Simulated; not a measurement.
# CH₆F₂Si₂: a short trajectory

What does CH₆F₂Si₂ do in its first 25 fs with a Langevin thermostat, with the temperature set to 1500 K?

Computed with an electronic-structure code, Gaussian basis. Level: revPBE/6-31G* with D3(BJ) with three-body dispersion.

### Step 1. The relaxed structure

The structure was relaxed beforehand with PBE0-D4 in a triple-zeta def2 set.

11 atoms, charge 0, spin multiplicity 1.

Atoms are counted from 1 here; the program's logs count them from 0.

Bond lengths: F1–C2 1.394 Å, C2–Si3 1.894 Å, C2–H6 1.095 Å, C2–H7 1.095 Å, Si3–F4 1.609 Å, Si3–Si5 2.344 Å, Si3–H8 1.487 Å, Si5–H9 1.486 Å, Si5–H10 1.487 Å, Si5–H11 1.487 Å. Angles: F1–C2–Si3 108.0°, F1–C2–H6 108.3°, F1–C2–H7 108.4°, Si3–C2–H6 112.2°, Si3–C2–H7 111.7°, H6–C2–H7 108.0°, C2–Si3–F4 106.5°, C2–Si3–Si5 111.1°, C2–Si3–H8 109.5°, F4–Si3–Si5 110.2°, F4–Si3–H8 107.6°, Si5–Si3–H8 111.7°, Si3–Si5–H9 109.3°, Si3–Si5–H10 109.9°, Si3–Si5–H11 110.1°, H9–Si5–H10 109.2°, H9–Si5–H11 109.3°, H10–Si5–H11 109.1°.

### Step 2. Dynamics

Contents of in.yaml:

```yaml
crystal:
  periodic: [false, false, false]
  atoms:
    - {symbol: F, position_ang: [-2.127272, -0.060783, -0.666783]}
    - {symbol: C, position_ang: [-1.421238, 0.971854, -0.052356]}
    - {symbol: Si, position_ang: [0.425759, 0.678142, -0.353420]}
    - {symbol: F, position_ang: [1.211494, 1.800024, 0.490418]}
    - {symbol: Si, position_ang: [1.065156, -1.463687, 0.352220]}
    - {symbol: H, position_ang: [-1.763833, 1.921925, -0.474656]}
    - {symbol: H, position_ang: [-1.663306, 0.969067, 1.015330]}
    - {symbol: H, position_ang: [0.734254, 0.898143, -1.791035]}
    - {symbol: H, position_ang: [0.429363, -2.479764, -0.526517]}
    - {symbol: H, position_ang: [2.543297, -1.603627, 0.270296]}
    - {symbol: H, position_ang: [0.631629, -1.688396, 1.757103]}
basis:
  gaussian: {orbitals: "6-31G*"}
hamiltonian: {xc: {name: revPBE}, dispersion: d3bjatm}
md: {timestep: 0.5 fs, n_steps: 50, ensemble: nvt_langevin, temperature: 1500, initial_velocities: maxwell_boltzmann, friction: 0.01, seed: 792}
```

Command:

```bash
> dft run in.yaml --threads 4 --pin off --events-out ev --progress --plain --max-ram 10444MiB
```

Output:

```text
Functional definition: revPBE
  name "revPBE"
  cite "Zhang & Yang, Phys. Rev. Lett. 80, 890 (1998) doi:10.1103/PhysRevLett.80.890"
  cite "Perdew, Burke & Ernzerhof, Phys. Rev. Lett. 77, 3865 (1996) doi:10.1103/PhysRevLett.77.3865"
  parameter kappa = 1.245
  parameter beta = 0.06672455060314922
  exchange = pbe_x(kappa = kappa, mu = beta*pi^2/3)
  correlation = pbe_c(beta = beta)
1099 factors; their error is unknown
mean field evaluation 1: about -22314.5363 eV, gradient 4.2e1 eV
mean field evaluation 2: about -22310.7526 eV, gradient 6.3e1 eV
mean field evaluation 4: about -22318.0635 eV, gradient 3.8e0 eV
mean field evaluation 8: about -22318.0932 eV, gradient 8.7e-2 eV
mean field evaluation 16: about -22317.9924 eV, gradient 3.2e-5 eV
mean field -22317.99236716 eV, -820.1710918144 hartree, gradient 3.2e-5 eV, S^2 0.000000; 0 other end points of the search recorded, 0 dependent functions left out
the calculation of the forces begins
reference -22317.99241422 eV, -820.1710935439 hartree; 29, 29 occupied and 66, 66 virtual orbitals, 1099 factors
md step     0: t =     0.00 fs  T =  1363.6 K  F+E_penalty+E_count = -22318.53589503 eV  E_kin = 1.938900 eV  (26 SCF iters)
these checks for a lower state are left out or cut short: starts, cluster_reference, orbital_swaps, neighbouring_geometries, increment
1099 factors; their error is unknown
mean field -22317.98264326 eV, -820.1707344678 hartree, gradient 6.9e-6 eV, S^2 0.000000; 0 other end points of the search recorded, 0 dependent functions left out
the calculation of the forces begins
reference -22317.98269035 eV, -820.1707361982 hartree; 29, 29 occupied and 66, 66 virtual orbitals, 1099 factors
md step     1: t =     0.50 fs  T =  1372.5 K  F+E_penalty+E_count = -22318.52488202 eV  E_kin = 1.951508 eV  (29 SCF iters, 3 dispersion substeps)
these checks for a lower state are left out or cut short: starts, cluster_reference, orbital_swaps, neighbouring_geometries, increment
1099 factors; their error is unknown
mean field -22317.92034456 eV, -820.1684450327 hartree, gradient 6.6e-6 eV, S^2 0.000000; 0 other end points of the search recorded, 0 dependent functions left out
the calculation of the forces begins
reference -22317.92039166 eV, -820.1684467638 hartree; 29, 29 occupied and 66, 66 virtual orbitals, 1099 factors
md step     2: t =     1.00 fs  T =  1334.1 K  F+E_penalty+E_count = -22318.46134994 eV  E_kin = 1.896893 eV  (29 SCF iters, 3 dispersion substeps)
[... from here on, the SCF cycles and remarks between the steps are left out ...]
md step     3: t =     1.50 fs  T =  1306.8 K  F+E_penalty+E_count = -22318.35879687 eV  E_kin = 1.858051 eV  (29 SCF iters, 3 dispersion substeps)
md step     4: t =     2.00 fs  T =  1260.4 K  F+E_penalty+E_count = -22318.23286829 eV  E_kin = 1.792102 eV  (29 SCF iters, 3 dispersion substeps)
md step     5: t =     2.50 fs  T =  1141.0 K  F+E_penalty+E_count = -22318.10621369 eV  E_kin = 1.622402 eV  (30 SCF iters, 3 dispersion substeps)
md step     6: t =     3.00 fs  T =  1084.8 K  F+E_penalty+E_count = -22317.99758770 eV  E_kin = 1.542484 eV  (30 SCF iters, 3 dispersion substeps)
md step     7: t =     3.50 fs  T =  1024.0 K  F+E_penalty+E_count = -22317.91204436 eV  E_kin = 1.455937 eV  (31 SCF iters, 3 dispersion substeps)
md step     8: t =     4.00 fs  T =   954.6 K  F+E_penalty+E_count = -22317.84758074 eV  E_kin = 1.357242 eV  (31 SCF iters, 3 dispersion substeps)
md step     9: t =     4.50 fs  T =   912.2 K  F+E_penalty+E_count = -22317.80427758 eV  E_kin = 1.297007 eV  (31 SCF iters, 3 dispersion substeps)
md step    10: t =     5.00 fs  T =   904.7 K  F+E_penalty+E_count = -22317.77652603 eV  E_kin = 1.286354 eV  (30 SCF iters, 3 dispersion substeps)
md step    11: t =     5.50 fs  T =   884.9 K  F+E_penalty+E_count = -22317.75356609 eV  E_kin = 1.258222 eV  (30 SCF iters, 3 dispersion substeps)
md step    12: t =     6.00 fs  T =   810.8 K  F+E_penalty+E_count = -22317.72521242 eV  E_kin = 1.152839 eV  (31 SCF iters, 3 dispersion substeps)
md step    13: t =     6.50 fs  T =   742.5 K  F+E_penalty+E_count = -22317.69271284 eV  E_kin = 1.055683 eV  (31 SCF iters, 3 dispersion substeps)
md step    14: t =     7.00 fs  T =   693.5 K  F+E_penalty+E_count = -22317.65428613 eV  E_kin = 0.986068 eV  (31 SCF iters, 3 dispersion substeps)
md step    15: t =     7.50 fs  T =   604.9 K  F+E_penalty+E_count = -22317.60938281 eV  E_kin = 0.860119 eV  (32 SCF iters, 3 dispersion substeps)
md step    16: t =     8.00 fs  T =   558.1 K  F+E_penalty+E_count = -22317.56539534 eV  E_kin = 0.793526 eV  (32 SCF iters, 3 dispersion substeps)
md step    17: t =     8.50 fs  T =   578.9 K  F+E_penalty+E_count = -22317.52806112 eV  E_kin = 0.823127 eV  (29 SCF iters, 3 dispersion substeps)
md step    18: t =     9.00 fs  T =   610.6 K  F+E_penalty+E_count = -22317.51091804 eV  E_kin = 0.868256 eV  (31 SCF iters, 3 dispersion substeps)
md step    19: t =     9.50 fs  T =   621.2 K  F+E_penalty+E_count = -22317.51765314 eV  E_kin = 0.883308 eV  (32 SCF iters, 3 dispersion substeps)
md step    20: t =    10.00 fs  T =   669.9 K  F+E_penalty+E_count = -22317.54505338 eV  E_kin = 0.952466 eV  (31 SCF iters, 3 dispersion substeps)
md step    21: t =    10.50 fs  T =   683.5 K  F+E_penalty+E_count = -22317.57493632 eV  E_kin = 0.971885 eV  (30 SCF iters, 3 dispersion substeps)
md step    22: t =    11.00 fs  T =   719.7 K  F+E_penalty+E_count = -22317.58973767 eV  E_kin = 1.023345 eV  (31 SCF iters, 3 dispersion substeps)
md step    23: t =    11.50 fs  T =   740.6 K  F+E_penalty+E_count = -22317.57778452 eV  E_kin = 1.052978 eV  (31 SCF iters, 3 dispersion substeps)
md step    24: t =    12.00 fs  T =   711.8 K  F+E_penalty+E_count = -22317.53352177 eV  E_kin = 1.012139 eV  (31 SCF iters, 3 dispersion substeps)
md step    25: t =    12.50 fs  T =   757.4 K  F+E_penalty+E_count = -22317.46716305 eV  E_kin = 1.076913 eV  (31 SCF iters, 3 dispersion substeps)
md step    26: t =    13.00 fs  T =   730.0 K  F+E_penalty+E_count = -22317.40581011 eV  E_kin = 1.037931 eV  (31 SCF iters, 3 dispersion substeps)
md step    27: t =    13.50 fs  T =   757.7 K  F+E_penalty+E_count = -22317.37699944 eV  E_kin = 1.077377 eV  (32 SCF iters, 3 dispersion substeps)
md step    28: t =    14.00 fs  T =   848.6 K  F+E_penalty+E_count = -22317.39218234 eV  E_kin = 1.206536 eV  (32 SCF iters, 3 dispersion substeps)
md step    29: t =    14.50 fs  T =   907.8 K  F+E_penalty+E_count = -22317.44538869 eV  E_kin = 1.290700 eV  (32 SCF iters, 3 dispersion substeps)
md step    30: t =    15.00 fs  T =   913.6 K  F+E_penalty+E_count = -22317.51335139 eV  E_kin = 1.299018 eV  (32 SCF iters, 3 dispersion substeps)
md step    31: t =    15.50 fs  T =  1050.7 K  F+E_penalty+E_count = -22317.58194697 eV  E_kin = 1.493981 eV  (32 SCF iters, 3 dispersion substeps)
md step    32: t =    16.00 fs  T =  1080.6 K  F+E_penalty+E_count = -22317.64440565 eV  E_kin = 1.536500 eV  (30 SCF iters, 3 dispersion substeps)
md step    33: t =    16.50 fs  T =  1057.3 K  F+E_penalty+E_count = -22317.69564585 eV  E_kin = 1.503360 eV  (31 SCF iters, 3 dispersion substeps)
md step    34: t =    17.00 fs  T =  1042.4 K  F+E_penalty+E_count = -22317.73333780 eV  E_kin = 1.482187 eV  (30 SCF iters, 3 dispersion substeps)
md step    35: t =    17.50 fs  T =  1102.3 K  F+E_penalty+E_count = -22317.76157114 eV  E_kin = 1.567255 eV  (31 SCF iters, 3 dispersion substeps)
md step    36: t =    18.00 fs  T =  1145.3 K  F+E_penalty+E_count = -22317.77016523 eV  E_kin = 1.628511 eV  (28 SCF iters, 3 dispersion substeps)
md step    37: t =    18.50 fs  T =  1057.0 K  F+E_penalty+E_count = -22317.74019429 eV  E_kin = 1.502906 eV  (32 SCF iters, 3 dispersion substeps)
md step    38: t =    19.00 fs  T =  1026.1 K  F+E_penalty+E_count = -22317.67285500 eV  E_kin = 1.459039 eV  (32 SCF iters, 3 dispersion substeps)
md step    39: t =    19.50 fs  T =   953.4 K  F+E_penalty+E_count = -22317.57722302 eV  E_kin = 1.355547 eV  (32 SCF iters, 3 dispersion substeps)
md step    40: t =    20.00 fs  T =   869.1 K  F+E_penalty+E_count = -22317.46984961 eV  E_kin = 1.235701 eV  (32 SCF iters, 3 dispersion substeps)
md step    41: t =    20.50 fs  T =   816.9 K  F+E_penalty+E_count = -22317.37994903 eV  E_kin = 1.161513 eV  (32 SCF iters, 3 dispersion substeps)
md step    42: t =    21.00 fs  T =   795.4 K  F+E_penalty+E_count = -22317.33792995 eV  E_kin = 1.130927 eV  (32 SCF iters, 3 dispersion substeps)
md step    43: t =    21.50 fs  T =   821.8 K  F+E_penalty+E_count = -22317.34619703 eV  E_kin = 1.168420 eV  (31 SCF iters, 3 dispersion substeps)
md step    44: t =    22.00 fs  T =   852.6 K  F+E_penalty+E_count = -22317.39343231 eV  E_kin = 1.212338 eV  (32 SCF iters, 3 dispersion substeps)
md step    45: t =    22.50 fs  T =   902.3 K  F+E_penalty+E_count = -22317.46241842 eV  E_kin = 1.282888 eV  (32 SCF iters, 3 dispersion substeps)
md step    46: t =    23.00 fs  T =   963.3 K  F+E_penalty+E_count = -22317.52118901 eV  E_kin = 1.369694 eV  (32 SCF iters, 3 dispersion substeps)
md step    47: t =    23.50 fs  T =   948.4 K  F+E_penalty+E_count = -22317.56602379 eV  E_kin = 1.348556 eV  (32 SCF iters, 3 dispersion substeps)
md step    48: t =    24.00 fs  T =   973.7 K  F+E_penalty+E_count = -22317.59110677 eV  E_kin = 1.384419 eV  (30 SCF iters, 3 dispersion substeps)
md step    49: t =    24.50 fs  T =   995.4 K  F+E_penalty+E_count = -22317.58760178 eV  E_kin = 1.415370 eV  (31 SCF iters, 3 dispersion substeps)
these checks for a lower state are left out or cut short: starts, cluster_reference, orbital_swaps, neighbouring_geometries, increment
1099 factors; their error is unknown
mean field -22317.01445999 eV, -820.1351543890 hartree, gradient 9.1e-6 eV, S^2 0.000000; 0 other end points of the search recorded, 0 dependent functions left out
the calculation of the forces begins
reference -22317.01450720 eV, -820.1351561240 hartree; 29, 29 occupied and 66, 66 virtual orbitals, 1099 factors
1099 factors; their error is unknown
mean field evaluation 416: about -22317.1172 eV, gradient 1.1e-1 eV
mean field -22317.01445999 eV, -820.1351543890 hartree, gradient 1.2e-5 eV, S^2 0.000000; 1 other end points of the search recorded, 0 dependent functions left out
the calculation of the forces begins
reference -22317.01450720 eV, -820.1351561240 hartree; 29, 29 occupied and 66, 66 virtual orbitals, 1099 factors
md step    50: t =    25.00 fs  T =  1004.1 K  F+E_penalty+E_count = -22317.55969225 eV  E_kin = 1.427685 eV  (29 SCF iters, 3 dispersion substeps)
Total energy: -22317.55973946 eV, -820.1551930399 hartree
Atom 0 at    -2.107565    -0.042381    -0.270639 Å, force    -1.357171    -1.103923    -0.469715 eV/Å
Atom 1 at    -1.476856     1.084194     0.180229 Å, force     1.925439     0.086345     3.027099 eV/Å
Atom 2 at     0.319515     0.693195    -0.346288 Å, force     2.787005     2.445559     2.331006 eV/Å
Atom 3 at     1.430543     1.844583     0.395931 Å, force    -1.734411    -1.160233    -1.001260 eV/Å
Atom 4 at     1.072179    -1.402198     0.295310 Å, force    -0.014684    -1.168133    -0.516296 eV/Å
Atom 5 at    -2.000201     2.012082    -0.072478 Å, force    -0.052134     0.158319    -0.223655 eV/Å
Atom 6 at    -1.345275     1.028293     1.388624 Å, force    -0.709051     0.272775    -2.166153 eV/Å
Atom 7 at     0.673832     0.734073    -1.754058 Å, force    -0.167494    -0.024444    -1.048497 eV/Å
Atom 8 at     0.121281    -1.909112    -0.809953 Å, force     0.393303    -0.601369     0.414041 eV/Å
Atom 9 at     2.511586    -1.879099    -0.031601 Å, force    -0.648838     0.649634    -0.173846 eV/Å
Atom 10 at     0.873537    -2.147638     1.604915 Å, force    -0.421964     0.445470    -0.172725 eV/Å
Dipole moment:    -0.295497     0.073636     0.003962 e Å
```

It took 55 s on 4 threads of Intel Xeon at 2.80GHz, shared host.

### Step 3. The trajectory

One row in 4; energies are counted from the first frame:

| time (fs) | T (K) | potential (meV) | C2–H7 (Å) |
| --- | --- | --- | --- |
| 0.0 | 1364 | 0.0 | 1.095 |
| 2.0 | 1260 | 303.0 | 1.215 |
| 4.0 | 955 | 688.3 | 1.236 |
| 6.0 | 811 | 810.7 | 1.153 |
| 8.0 | 558 | 970.5 | 1.053 |
| 10.0 | 670 | 990.8 | 1.026 |
| 12.0 | 712 | 1002.4 | 1.115 |
| 14.0 | 849 | 1143.7 | 1.219 |
| 16.0 | 1081 | 891.5 | 1.234 |
| 18.0 | 1145 | 765.7 | 1.137 |
| 20.0 | 869 | 1066.0 | 1.013 |
| 22.0 | 853 | 1142.5 | 1.030 |
| 24.0 | 974 | 944.8 | 1.158 |

Positions (Å) and forces (eV/Å) at 25.0 fs:

```xyz
11

F    -2.108   -0.042   -0.271   -1.357   -1.104   -0.470
C    -1.477    1.084    0.180    1.925    0.086    3.027
Si    0.320    0.693   -0.346    2.787    2.446    2.331
F     1.431    1.845    0.396   -1.734   -1.160   -1.001
Si    1.072   -1.402    0.295   -0.015   -1.168   -0.516
H    -2.000    2.012   -0.072   -0.052    0.158   -0.224
H    -1.345    1.028    1.389   -0.709    0.273   -2.166
H     0.674    0.734   -1.754   -0.167   -0.024   -1.048
H     0.121   -1.909   -0.810    0.393   -0.601    0.414
H     2.512   -1.879   -0.032   -0.649    0.650   -0.174
H     0.874   -2.148    1.605   -0.422    0.445   -0.173
```

### Step 4. What came out

```
                         quantity                           value
                           length              50 steps of 0.5 fs
temperature, first and last frame                    1364, 1004 K
         temperature, second half  mean 937 K, from 730 to 1145 K
           swing of the potential                        1198 meV
                   range of C2–H7                0.999 to 1.242 Å
```

What this shows: From 1364 K at the start the temperature swings between 558 and 1373 K: with 11 atoms it has no steady value yet; energy flows between kinetic and potential parts, and any thermostat adds or takes heat. C2–H7 swings most, by 0.24 Å; no bond breaks. A run of 25 fs gives no averages.
